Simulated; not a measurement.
# GaAs (F-43m): SCF with some post-processing, by script

Aim: an SCF with some post-processing, for GaAs (F-43m), run from a script.

Computed with an electronic-structure code through its Python package. Level of theory: DFT r2SCAN, plane waves, PAW.

**The experiment to reproduce.**

From “Evidence of valence band perturbations in GaAsN/GaAs(001): A combined variable-angle spectroscopic ellipsometry and modulated photoreflectance investigation”, 2008, arxiv:0805.2212, for a bulk crystal of GaAs at 300 K: band gap 1.412 ± 0.01 eV (direct).

The results are compared with them further down.

### Step 1. The structure

Symmetry: F-43m, No. 216, cubic system. The conventional cell has a = 5.654 Å, b = 5.654 Å, c = 5.654 Å, α = 90.00°, β = 90.00°, γ = 90.00°. Ga (site symmetry -43m) is surrounded by 4 As at 2.45 Å. Around As (site symmetry -43m) lie 4 Ga at 2.45 Å.

No structure file is read: the coordinates are typed or built in the script.

### Step 2. The script

File gaas_analyse.py:

```python
# -*- coding: utf-8 -*-
from pathlib import Path

import dft
from ase.io.cube import read_cube_data
from ase.units import Bohr
import numpy as np
from pymatgen.core import Structure
from scipy.ndimage import map_coordinates

config = {
    "xc": "r2scan",
    "kgrid": (8, 8, 8),
    "filling": "fixed",
}

structure = (
    dft.Lattice.fcc(5.6537)
    .space_group(216)
    .atom("Ga", [0.0, 0.0, 0.0])
    .atom("As", [0.25, 0.25, 0.75])
    .primitive()
)

calculation = (
    structure.calculation()
    .functional(config["xc"])
    .kpoints(*config["kgrid"])
    .occupations(config["filling"])
    .density()
    .output_files(volumetric_format=["cube", "npy"])
    .density_of_states(energy_step=0.1, method="smearing", broadening_width=0.2)
    .populations()
)
history = []
outcome = calculation.session().plan().execute(on_event=lambda event: history.append(event["data"]["dr2_ev"]) if event["event"] == "scf_iter" else None)
summary = outcome.report
print("density residual by iteration (eV):", " ".join(f"{value:.1e}" for value in history[:40]))

print(f"free energy      {summary['free_energy_ev']:.5f} eV")
print(f"per atom         {summary['free_energy_ev'] / len(outcome.lattice.sites):.5f} eV")
print(f"SCF iterations   {summary['n_iterations']}  (converged: {summary['converged']})")

folder = Path(outcome.write_results("cubes"))
print("\n".join((folder / "rho.cube").read_text().splitlines()[: 6 + 2]))
values, cube_atoms = read_cube_data(str(folder / "rho.cube"))
print("electrons from the file:", round(values.mean() * cube_atoms.get_volume() / Bohr ** 3, 3))

dos = outcome.density_of_states()
energy = np.asarray(dos.energies_ev) - dos.fermi_ev
states, count = np.asarray(dos.spin_summed_g_bin_mean_per_ev), np.asarray(dos.spin_summed_integrated)
g_fermi = float(np.interp(0.0, energy, states))
print(f"g(E_F) = {g_fermi:.3f} states/eV per cell")
for low, high in ((-10, -6), (-6, -3), (-3, 0), (0, 3)):
    print(f"states between {low} and {high} eV: {np.interp(high, energy, count) - np.interp(low, energy, count):.3f}")

files = Path(outcome.write_results("tables"))
print((files / "populations.tsv").read_text())

final = Structure(outcome.lattice.cell_ang, [s.symbol for s in outcome.lattice.sites], [s.position_frac for s in outcome.lattice.sites])
rho = outcome.density()
total = sum(channel.density_e_per_ang3 for channel in rho.channels[:2])
grid_cell = np.asarray(rho.fft_grid_basis) @ outcome.lattice.cell_ang
partner = min(final.get_neighbors(final[0], 5.0), key=lambda n: n.nn_distance)
line = np.linspace(final[0].coords, partner.coords, 11)
points = (line @ np.linalg.inv(grid_cell)) * rho.dims
values = map_coordinates(total, points.T, order=3, mode="grid-wrap")
print(f"from {final[0].specie} to {partner.specie}, {partner.nn_distance:.3f} A")
for t, value in zip(np.linspace(0, partner.nn_distance, 11), values):
    print(f"{t:7.3f} A  {value:9.4f} e/A^3")
```

### Step 3. Running it

Command:

```console
$ python gaas_analyse.py
```

Standard output:

```text
DeckWarning: basis.ecutwfc = 500 eV, auto-derived from the records' recommended cutoffs: set by Ga (their level for a meta-GGA)
density residual by iteration (eV): 1.1e-02 1.4e-03 3.9e-04 2.3e-05 1.4e-06 1.4e-07 9.5e-09
free energy      -8655.75395 eV
per atom         -4327.87697 eV
SCF iterations   7  (converged: True)
dft rho
values in e/bohr^3 (x slowest, z fastest)
    2    0.000000    0.000000    0.000000
   30    0.000000    0.178066    0.178066
   30    0.178066    0.000000    0.178066
   30    0.178066    0.178066    0.000000
   31   31.000000    0.000000    0.000000    0.000000
   33   33.000000    8.012958    8.012958    8.012958
electrons from the file: 28.0
g(E_F) = 0.094 states/eV per cell
states between -10 and -6 eV: 1.208
states between -6 and -3 eV: 1.829
states between -3 and 0 eV: 2.953
states between 0 and 3 eV: 1.322
# site	symbol	l	j	q
# orbitals = lowdin
# n_electrons = 28.000000
# spilling = 0.001563
0	Ga	0_4S	-	1.091618
0	Ga	1_4P	-	1.827549
0	Ga	2_3D	-	9.987586
1	As	0_4S	-	1.445163
1	As	1_4P	-	3.607609
1	As	2_3D	-	9.996716

from Ga to As, 2.448 A
  0.000 A    52.7275 e/A^3
  0.245 A    26.9777 e/A^3
  0.490 A     4.6732 e/A^3
  0.734 A     0.9242 e/A^3
  0.979 A     0.5126 e/A^3
  1.224 A     0.5061 e/A^3
  1.469 A     0.6681 e/A^3
  1.714 A     1.4225 e/A^3
  1.958 A     6.5179 e/A^3
  2.203 A    22.0467 e/A^3
  2.448 A    33.8482 e/A^3
```

(Warnings from the package without file and line.)

Run time: 6.7 s. Hardware: 1 thread of Arm Neoverse V2, shared host; peak memory 0.52 GiB.

### Step 4. The run's own record

The report of the run holds:

```tsv
item	value
SCF cycles in all	7
k-points solved	29
plane waves	1139
bands	18
valence electrons	28
free energy (eV)	-8655.75395
Fermi level (eV)	7.938
lowest empty less highest filled level on the mesh, by band count (eV)	1.016
```

### Step 5. Density of states

From dos.tsv among the run's results, states per cell in windows of 2 eV from the Fermi level (on a coarse mesh the curve is spiky, and it ends where the bands solved end):

```tsv
from	to	states
-10	-8	0.00
-8	-6	1.17
-6	-4	0.65
-4	-2	2.50
-2	0	1.66
0	2	0.18
2	4	2.35
4	6	2.42
6	8	1.90
```

### Step 6. Real-space pictures

The maps below are laid out on this run's own conventional cell (a, b, c = 5.654, 5.654, 5.654 Å).

Density in a lattice plane of the grid's cell (edges 5.65 and 5.65 Å, at 0.000 of the third edge), which holds Ga. It is the smooth density of the valence electrons, not physical close to the nuclei.

Ten even steps from '0' (0.02 e/Å³) to '9' (52.47 e/Å³):
```
420000000000000000000002
000000000000000000000000
000000000000000000000000
000000000000000000000000
000000000000000000000000
000000000000000000000000
000000000000000000000000
000000000000000000000000
000000000002420000000000
000000000015951000000000
000000000002420000000000
000000000000000000000000
000000000000000000000000
000000000000000000000000
000000000000000000000000
000000000000000000000000
000000000000000000000000
000000000000000000000000
420000000000000000000002
951000000000000000000015
```
Columns run along the first of these edges and rows up along the second, over one cell in 24 and 20 even steps from the bottom left corner. Atoms in the plane (fractional): Ga at (0.00, 0.00), Ga at (0.50, 0.50).

### Step 7. Summary of results

```
       quantity                               value
    free energy  -8655.7539 eV (-4327.8770 eV/atom)
gap on the mesh                             1.02 eV
```

What this shows: On the mesh the gap is 1.02 eV; the true edges may lie between its points. A measured gap of GaAs is 1.412 eV (direct; 300 K; “Evidence of valence band perturbations in GaAsN/GaAs(001): A combined variable-angle spectroscopic ellipsometry and modulated photoreflectance investigation”, 2008, arxiv:0805.2212); the calculated 1.02 eV misses it by -28.1 %. 3 values of this kind are on record (1.412 to 1.51 eV); this one was drawn at random among those near their median, those with a stated uncertainty first. Semilocal functionals underestimate gaps, which is the main cause of such a shortfall; excitons and temperature, left out, lower measured gaps and so can't explain it. Caveats:
- The Fermi level of a run with fixed occupations marks the highest occupied state on its mesh, not mid-gap.
- The crystal has a gap of about 1.02 eV on the mesh; density of states inside it is the tail of the broadening.
- Densities and potentials on the grid are those of the valence electrons, and inside the cores they hang on the potentials used.
- The computed bands are complete only to about 4.0 eV above the Fermi level; beyond that the density of states is undercounted.
